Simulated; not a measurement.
# In3Cu: a listed cell, distorted in several ways, part 2 of 2

Aim: see how energy, forces, stress and gap of In3Cu answer to further strains and shifts, distortions that keep the symmetry, other functionals. Nothing is relaxed unless a step says so.

DFT PBEsol, scalar-relativistic, plane waves, PAW.

## (5) A change within the space group

Against the listed cell: strain xx, yy, zz, yz, xz, xy = +4.8, +4.8, +4.8, +0.0, +0.0, +0.0 %.

input.yaml

```yaml
crystal:
  lattice:
    - [4.6969984349, 0.0, 0.0]
    - [0.0, 4.6969984349, 0.0]
    - [0.0, 0.0, 4.6969984349]
  atoms:
    - { symbol: In, position: [0.0, 0.5, 0.5] }
    - { symbol: In, position: [0.5, 0.0, 0.5] }
    - { symbol: In, position: [0.5, 0.5, 0.0] }
    - { symbol: Cu, position: [0.0, 0.0, 0.0] }
basis:
  ecutwfc: 420
kpoints:
  mp_grid: { grid: [10, 10, 10] }
hamiltonian:
  xc: pbesol
scf:
  occupations: { method: gaussian, width: 0.1 }
output:
  forces: true
  stress: true
  eigenvalues: true
  populations: true
  write_density: true
  write_potential: true
  elf: true
  volumetric_format: npy
```

Launch:

```sh
> dft run input.yaml --threads 1 --pin off --max-ram 1331MiB --backend cpu --events-out ev --progress --plain --runs-dir out
```

Log:

```text
Warning: RAYON_NUM_THREADS=1 ignored (pool sized by the plan → 1); use --threads N
Engine: dft, aarch64-unknown-linux-gnu
Pseudopotentials: kind: paw
Pseudopotential: In, paw, valence charge 13, recommended cutoff 420 eV (normal), In.paw
Pseudopotential: Cu, paw, valence charge 19, recommended cutoff 420 eV (normal), Cu.paw
Functional definition: PBEsol
  exchange = pbesol_x
  correlation = pbesol_c
Crystal: 4 atoms, lattice volume = 103.624 Å³
Basis set: ecut = 420 eV, 2007 PW (Γ), exchange–correlation on 64×64×64 points (8 copies of the dense FFT grid, shifted against one another)
Bands: 35, of which v1, the nominal top of the filled ones, is band 29 counted from 1 (28 counted from 0)
Symmetry: 48 space group operations
Space group: Pm-3m (ITA 221), of the structure as read, at distance tolerance 4.7e-5 Å
k-points: 56 of 1000
Non-local potential: In, projectors of the file, l = 0: 2, l = 1: 2, l = 2: 2, l = 3: 2
Non-local potential: Cu, projectors of the file, l = 0: 3, l = 1: 2, l = 2: 3, l = 3: 1
PAW form: soft (Blöchl's): semilocal exchange-correlation on the pseudo side does not see the compensation charge
PAW frozen core: In, regenerated for the run's functional, and the local potential with it (the file was generated under x = pbe(κ = 0.804, μ = 0.2195149727645171), c = pbe(β = 0.06672455060314922))
PAW frozen core: Cu, regenerated for the run's functional, and the local potential with it (the file was generated under x = pbe(κ = 0.804, μ = 0.2195149727645171), c = pbe(β = 0.06672455060314922))
PAW one-centre angular grid: In, 590 points (default); XC on 64 Gauss nodes
PAW one-centre angular grid: Cu, 590 points (default); XC on 64 Gauss nodes
Initial density: superposition of atomic densities (neutral atoms: chi_scale 0, normalization atom), corrected by the library's trained network
Initial wavefunctions: pseudopotential atomic-orbital guess
Functional: x = pbesol(κ = 0.804, μ = 0.12345679012345678), c = pbesol(β = 0.046)
SCF iter   1: F=—  HF=-23163.777249 eV  |F-HF|=—  |Δ(HF+E_count)|=         —  Δρ=8.80e-3  dr2=5.44e-2  ethr=1.77e-3  ⟨swp⟩=6.8  Hψ=7984  notcnv=0
preconditioner: auto → Resta (q_TF=auto, 2.477 Å⁻¹)  ε∞=5.1  [insulator: Δε(μ)=0.113 eV  Ē_g=12.745 eV  σ=0.100 eV  W_gap=0.57  n_scr=26 (ndim 8)  ℏωp=25.8 eV  f_vac=0.000  D(μ)=1.17/eV (n_scr^D=6)  ε∞_Penn≈5.1]
SCF iter   2: F=—  HF=-23163.767429 eV  |F-HF|=—  |Δ(HF+E_count)|=   9.82e-3  Δρ=1.19e-3  dr2=1.94e-3  ethr=9.38e-5  ⟨swp⟩=2.0  Hψ=2870  notcnv=0  defer=1
SCF iter   3: F=—  HF=-23163.766820 eV  |F-HF|=—  |Δ(HF+E_count)|=   6.10e-4  Δρ=9.63e-4  dr2=1.04e-3  ethr=3.34e-6  ⟨swp⟩=2.4  Hψ=3265  notcnv=0  defer=1
SCF iter   4: F=—  HF=-23163.766641 eV  |F-HF|=—  |Δ(HF+E_count)|=   1.79e-4  Δρ=1.90e-4  dr2=4.71e-5  ethr=1.78e-6  ⟨swp⟩=2.0  Hψ=2143  notcnv=0  defer=1
SCF iter   5: F=—  HF=-23163.766626 eV  |F-HF|=—  |Δ(HF+E_count)|=   1.49e-5  Δρ=8.11e-5  dr2=7.35e-6  ethr=8.12e-8  ⟨swp⟩=2.0  Hψ=2203  notcnv=0  defer=1
SCF iter   6: F=—  HF=-23163.766626 eV  |F-HF|=—  |Δ(HF+E_count)|=   1.43e-7  Δρ=8.69e-6  dr2=7.99e-8  ethr=1.72e-10  ⟨swp⟩=10.2  Hψ=14502  notcnv=0
SCF iter   7: F=-23163.766626 eV  HF=-23163.766626 eV  |F-HF|=4.59e-9  |Δ(HF+E_count)|=   8.43e-8  Δρ=3.13e-6  dr2=8.35e-9  ethr=1.38e-10  ⟨swp⟩=8.1  Hψ=11414  notcnv=0
SCF 1 converged in 7 iterations: F = -23163.766626 eV  dr2 = 8.35e-9
SCF converged after 7 iterations
Free energy (F): -23163.766626 eV
Harris-Foulkes:  -23163.766626 eV  (|F-HF|=4.59e-9)
Internal energy: -23163.761012 eV  (E = F + TS)
E sigma→0 (E₀):  -23163.763819 eV
Entropy (-TS):   -0.005614 eV (-1.403 meV/atom)
Fermi energy:    8.985531 eV
--- Per-component energies (eV) ---
  E_band       = -604.870541
  E_kinetic    = 1019.761987
  E_local      = -8801.317306  (includes V_loc(G=0)·N_el)
  E_nonlocal   = 1504.162607
  E_hartree    = 3722.792571
  E_xc         = -725.635143
  E_vxc        = -409.291033  (∫ρ·V_xc dr)
  E_paw        = -13880.628921  (= ΣΔE_a)
  E_vpaw       = -1363.776819  (= ΣTr[D̂ρ^β])
  E_aug_tail   = 0.000309  (compensation charges beyond the density's cutoff)
  E_ewald      = -6003.811025
  E_core_change = 0.913910  (= ΣΔE_core)
  E_smearing   = -0.005614  (= −TS)
  E_closure    = -0.000000  (closes the sum)
  Σ components = -23163.766626   (vs F -23163.766626, Δ=0.00e0)
--- Forces (eV/Å), atoms counted from 1 ---
  atom   1  In     0.00000000    -0.00000000     0.00000000
  atom   2  In     0.00000000    -0.00000000    -0.00000000
  atom   3  In     0.00000000    -0.00000000    -0.00000000
  atom   4  Cu    -0.00000000     0.00000000     0.00000000
  max |Σ_I F_I| component: 2.45e-28 eV/Å
--- Stress (GPa, compression-positive) ---
       -6.971223       0.000000       0.000000
        0.000000      -6.971223      -0.000000
        0.000000      -0.000000      -6.971223
  P = ⅓ Tr σ = -6.9712 GPa (-69.712 kbar)
--- Band table (eV; the first three rows and the last of 56) ---
  k-point 0: bands = ["-102.5839", "-60.1327", "-60.1327", "-60.1327", "-5.6357", "-5.6357", "-5.6357", "-5.6286", "-5.4716", "-5.4716", "-5.3197", "-5.3197", "-5.3197", "-5.2593", "-5.2593", "-5.1626", "-5.1285", "-5.1285", "-5.1285", "0.2470", "6.2875", "6.2875", "6.9210", "6.9210", "6.9210", "7.5618", "7.5618", "7.5618", "7.9364", "7.9364", "9.3908", "13.6105", "13.6105", "13.6105", "14.3203"]
  k-point 1: bands = ["-102.5839", "-60.1327", "-60.1327", "-60.1327", "-5.6338", "-5.6249", "-5.6249", "-5.6200", "-5.4701", "-5.4644", "-5.3215", "-5.3202", "-5.3202", "-5.2659", "-5.2591", "-5.1685", "-5.1419", "-5.1419", "-5.1285", "0.3171", "5.8594", "6.3198", "6.8798", "6.8798", "6.9211", "7.0660", "7.6848", "7.6848", "7.9254", "8.5730", "9.8575", "13.2715", "13.3650", "13.3650", "13.8661"]
  k-point 2: bands = ["-102.5839", "-60.1327", "-60.1327", "-60.1327", "-5.6287", "-5.5960", "-5.5935", "-5.5935", "-5.4658", "-5.4440", "-5.3266", "-5.3221", "-5.3221", "-5.2853", "-5.2586", "-5.1855", "-5.1797", "-5.1797", "-5.1285", "0.5270", "4.8737", "6.4109", "6.8057", "6.8057", "6.9211", "6.9379", "7.8919", "8.0030", "8.0030", "8.9143", "11.1544", "12.5761", "12.5761", "12.6026", "13.0257"]
  k-point 55: bands = ["-102.5839", "-60.1327", "-60.1327", "-60.1327", "-5.5369", "-5.5369", "-5.5369", "-5.5040", "-5.4817", "-5.4817", "-5.4817", "-5.3047", "-5.3047", "-5.3047", "-5.2756", "-5.2756", "-5.1609", "-5.1609", "-5.1609", "4.6448", "4.6448", "4.6448", "5.7143", "6.6580", "6.6580", "6.6580", "6.9763", "6.9763", "7.2893", "7.2893", "7.2893", "7.9008", "17.6224", "17.6224", "18.1137"]
--- Löwdin populations: 4 sites ---
  site symbol       q [e]
     0     In     13.1282
     1     In     13.1282
     2     In     13.1282
     3     Cu     18.5140
  spilling = 0.001748 (of n_electrons = 58.000000)
```

It took 15 s on 1 thread of an Arm CPU, shared host; peak memory 0.43 GiB.

Site by site:

```tsv
atom	Löwdin electrons
In1	13.13
In2	13.13
In3	13.13
Cu4	18.51
```

Density in a lattice plane of the grid's cell (edges 4.70 and 4.70 Å, at 0.000 of the third edge), which holds In and Cu.

Values in e/Å³, 12 rows by 12 columns:
```
17.22  5.59  0.61  0.14  0.07  0.06  0.05  0.06  0.07  0.14  0.61  5.59
 1.09  0.61  0.22  0.11  0.09  0.09  0.09  0.09  0.09  0.11  0.22  0.61
 0.15  0.14  0.11  0.11  0.14  0.21  0.25  0.21  0.14  0.11  0.11  0.14
 0.06  0.07  0.09  0.14  0.32  0.86  1.38  0.86  0.32  0.14  0.09  0.07
 0.04  0.06  0.09  0.21  0.86  4.00  7.04  4.00  0.86  0.21  0.09  0.06
 0.04  0.05  0.09  0.25  1.38  7.04 12.95  7.04  1.38  0.25  0.09  0.05
 0.04  0.06  0.09  0.21  0.86  4.00  7.04  4.00  0.86  0.21  0.09  0.06
 0.06  0.07  0.09  0.14  0.32  0.86  1.38  0.86  0.32  0.14  0.09  0.07
 0.15  0.14  0.11  0.11  0.14  0.21  0.25  0.21  0.14  0.11  0.11  0.14
 1.09  0.61  0.22  0.11  0.09  0.09  0.09  0.09  0.09  0.11  0.22  0.61
17.22  5.59  0.61  0.14  0.07  0.06  0.05  0.06  0.07  0.14  0.61  5.59
70.31 17.22  1.09  0.15  0.06  0.04  0.04  0.04  0.06  0.15  1.09 17.22
```
Columns run along the first of these edges and rows up along the second, over one cell in 12 and 12 even steps from the bottom left corner. Atoms in the plane (fractional): In at (0.50, 0.50), Cu at (0.00, 0.00).

ELF in the same plane.

Ten even steps from ' ' (0.00) to '@' (0.93):
```
%%##==::..................................::==##
====::::......::..................::......::::==
::::::......::::::::::::::::::::::::::......::::
..........::::::::::::::::::::::::::::::........
........::::::::::::::::::::::::::::::::::......
......::::::::::::::::::--::::::::::::::::::....
......::::::::::::--::::::::::--::::::::::::....
........::::::::--::..      ..::--::::::::......
........::::::::--..          ..--::::::::......
........::::::--::..          ..::--::::::......
........::::::::--..          ..--::::::::......
........::::::::--::..      ..::--::::::::......
......::::::::::::--::::::::::--::::::::::::....
......::::::::::::::::::--::::::::::::::::::....
........::::::::::::::::::::::::::::::::::......
..........::::::::::::::::::::::::::::::........
::::::......::::::::::::::::::::::::::......::::
====::::......::..................::......::::==
%%##==::..................................::==##
@@@@++::::..............................::::++@@
```
Columns run along the first of these edges and rows up along the second, over one cell in 24 and 20 even steps from the bottom left corner. Atoms in the plane (fractional): In at (0.50, 0.50), Cu at (0.00, 0.00).

Both are smooth fields of the valence electrons: close to the nuclei they are not physical.

## (6) Another functional, on a distorted cell: r2SCAN

Against the listed cell: strain xx, yy, zz, yz, xz, xy = -1.7, -1.7, -1.7, +0.0, +0.0, +0.0 %.

input.yaml

```yaml
crystal:
  lattice:
    - [4.4047668542, 0.0, 0.0]
    - [0.0, 4.4047668542, 0.0]
    - [0.0, 0.0, 4.4047668542]
  atoms:
    - { symbol: In, position: [0.0, 0.5, 0.5] }
    - { symbol: In, position: [0.5, 0.0, 0.5] }
    - { symbol: In, position: [0.5, 0.5, 0.0] }
    - { symbol: Cu, position: [0.0, 0.0, 0.0] }
basis:
  ecutwfc: 500
kpoints:
  mp_grid: { grid: [10, 10, 10] }
hamiltonian:
  xc: r2scan
scf:
  occupations: { method: gaussian, width: 0.1 }
output:
  forces: true
  stress: true
  eigenvalues: true
```

Launch:

```sh
> dft run input.yaml --threads 1 --pin off --max-ram 1331MiB --backend cpu --events-out ev --progress --plain --runs-dir out
```

Log (excerpt; [...] marks lines left out):

```text
Warning: RAYON_NUM_THREADS=1 ignored (pool sized by the plan → 1); use --threads N
[...]
Pseudopotentials: kind: paw
Pseudopotential: In, paw, valence charge 13, recommended cutoff 500 eV (meta_gga), In.paw
Pseudopotential: Cu, paw, valence charge 19, recommended cutoff 500 eV (meta_gga), Cu.paw
Functional definition: r2SCAN
[...]
Crystal: 4 atoms, lattice volume = 85.461 Å³
Basis set: ecut = 500 eV, 2109 PW (Γ), exchange–correlation on 144×144×144 points (64 copies of the dense FFT grid, shifted against one another)
Bands: 35, of which v1, the nominal top of the filled ones, is band 29 counted from 1 (28 counted from 0)
Symmetry: 48 space group operations
Space group: Pm-3m (ITA 221), of the structure as read, at distance tolerance 4.4e-5 Å
k-points: 56 of 1000
[...]
SCF iter   1: F=—  HF=-23466.001449 eV  |F-HF|=—  |Δ(HF+E_count)|=         —  Δρ=2.27e-2  dr2=2.75e-1  dr2_τ=8.47e-3  ethr=1.77e-3  ⟨swp⟩=6.8  Hψ=8167  notcnv=0
[...]
SCF iter   9: F=-23465.978898 eV  HF=-23465.978898 eV  |F-HF|=8.73e-9  |Δ(HF+E_count)|=   2.85e-7  Δρ=3.70e-6  dr2=1.53e-8  dr2_τ=8.81e-11  ethr=1.72e-10  ⟨swp⟩=9.2  Hψ=8802  notcnv=0
[...]
SCF converged after 9 iterations
Free energy (F): -23465.978898 eV
[...]
E sigma→0 (E₀):  -23465.974712 eV
Entropy (-TS):   -0.008372 eV (-2.093 meV/atom)
Fermi energy:    11.942511 eV
[...]
--- Forces (eV/Å), atoms counted from 1 ---
  atom   1  In     0.00000000     0.00000000    -0.00000000
  atom   2  In     0.00000000    -0.00000000    -0.00000000
  atom   3  In     0.00000000     0.00000000    -0.00000000
  atom   4  Cu    -0.00000000    -0.00000000    -0.00000000
[...]
--- Stress (GPa, compression-positive) ---
        0.533820       0.000000      -0.000000
        0.000000       0.533820       0.000000
        0.000000       0.000000       0.533820
  P = ⅓ Tr σ = 0.5338 GPa (5.338 kbar)
--- Band table (eV; the first three rows and the last of 56) ---
[...]
```

Run time: 25 s. Hardware: 1 thread of an Arm CPU, shared host; peak memory 0.65 GiB.

## (7) A change within the space group

What differs from the listed cell: strain xx, yy, zz, yz, xz, xy = +3.9, +3.9, +3.9, +0.0, +0.0, +0.0 %.

Edit input.yaml of step 6 so:

```diff
@@ -2,5 +2,5 @@
   lattice:
-    - [4.4047668542, 0.0, 0.0]
-    - [0.0, 4.4047668542, 0.0]
-    - [0.0, 0.0, 4.4047668542]
+    - [4.6575052577, 0.0, 0.0]
+    - [0.0, 4.6575052577, 0.0]
+    - [0.0, 0.0, 4.6575052577]
   atoms:
@@ -11,3 +11,3 @@
 basis:
-  ecutwfc: 500
+  ecutwfc: 420
 kpoints:
@@ -15,3 +15,3 @@
 hamiltonian:
-  xc: r2scan
+  xc: pbesol
 scf:
```

Launch:

```sh
> dft run input.yaml --threads 1 --pin off --max-ram 1331MiB --backend cpu --events-out ev --progress --plain --runs-dir out
```

Log (excerpt; [...] marks lines left out):

```text
Warning: RAYON_NUM_THREADS=1 ignored (pool sized by the plan → 1); use --threads N
[...]
Pseudopotentials: kind: paw
Pseudopotential: In, paw, valence charge 13, recommended cutoff 420 eV (normal), In.paw
Pseudopotential: Cu, paw, valence charge 19, recommended cutoff 420 eV (normal), Cu.paw
Functional definition: PBEsol
[...]
Crystal: 4 atoms, lattice volume = 101.032 Å³
Basis set: ecut = 420 eV, 1935 PW (Γ), exchange–correlation on 64×64×64 points (8 copies of the dense FFT grid, shifted against one another)
Bands: 35, of which v1, the nominal top of the filled ones, is band 29 counted from 1 (28 counted from 0)
Symmetry: 48 space group operations
Space group: Pm-3m (ITA 221), of the structure as read, at distance tolerance 4.7e-5 Å
k-points: 56 of 1000
[...]
SCF iter   1: F=—  HF=-23163.886217 eV  |F-HF|=—  |Δ(HF+E_count)|=         —  Δρ=8.76e-3  dr2=5.17e-2  ethr=1.77e-3  ⟨swp⟩=6.8  Hψ=7996  notcnv=0
[...]
SCF iter   7: F=-23163.875877 eV  HF=-23163.875877 eV  |F-HF|=1.04e-8  |Δ(HF+E_count)|=   1.59e-7  Δρ=5.94e-6  dr2=3.34e-8  ethr=1.72e-10  ⟨swp⟩=8.0  Hψ=8552  notcnv=0
[...]
SCF converged after 7 iterations
Free energy (F): -23163.875877 eV
[...]
E sigma→0 (E₀):  -23163.872985 eV
Entropy (-TS):   -0.005784 eV (-1.446 meV/atom)
Fermi energy:    9.319290 eV
[...]
--- Forces (eV/Å), atoms counted from 1 ---
  atom   1  In     0.00000000     0.00000000    -0.00000000
  atom   2  In     0.00000000    -0.00000000     0.00000000
  atom   3  In     0.00000000    -0.00000000    -0.00000000
  atom   4  Cu    -0.00000000     0.00000000    -0.00000000
[...]
--- Stress (GPa, compression-positive) ---
       -6.519047       0.000000       0.000000
        0.000000      -6.519047       0.000000
        0.000000       0.000000      -6.519047
  P = ⅓ Tr σ = -6.5190 GPa (-65.190 kbar)
--- Band table (eV; the first three rows and the last of 56) ---
[...]
```

Run time: 8.9 s. Hardware: 1 thread of an Arm CPU, shared host; peak memory 0.44 GiB.

## (8) Summary of results

This closing draws on all 2 parts.

| step | case | energy (meV/atom) | pressure (GPa) | largest force (eV/Å) | gap on the mesh (eV) |
| --- | --- | --- | --- | --- | --- |
| 2 | a change within a subgroup | +0.0 | 2.5 | 0.14 | 0.00 |
| 4 | a change within the space group | +97.9* | -6.7 | 0.00 | 0.00 |
| 5 | a change within the space group | +116.9* | -7.0 | 0.00 | 0.00 |
| 6 | another functional, on a distorted cell: r2SCAN | n/a | 0.5 | 0.00 | 0.00 |
| 7 | a change within the space group | +89.6* | -6.5 | 0.00 | 0.00 |

Energies are counted from step 2, with the smearing taken to zero; a star marks another k mesh, which can shift energies by itself, so starred rows don't rank against the others. Other atoms or functionals have another zero of energy (n/a). A gap of 0.00 means none on the mesh at this level.

Among the distorted cells of the listed formula and level the largest force, 0.14 eV/Å, comes in step 2, shared by 2 atoms. The pressure is 2.5 GPa in the smallest cell and -7.0 GPa in the largest; between them shape and moved atoms count too. The distorted cells of the listed formula and level show no gap on the mesh.
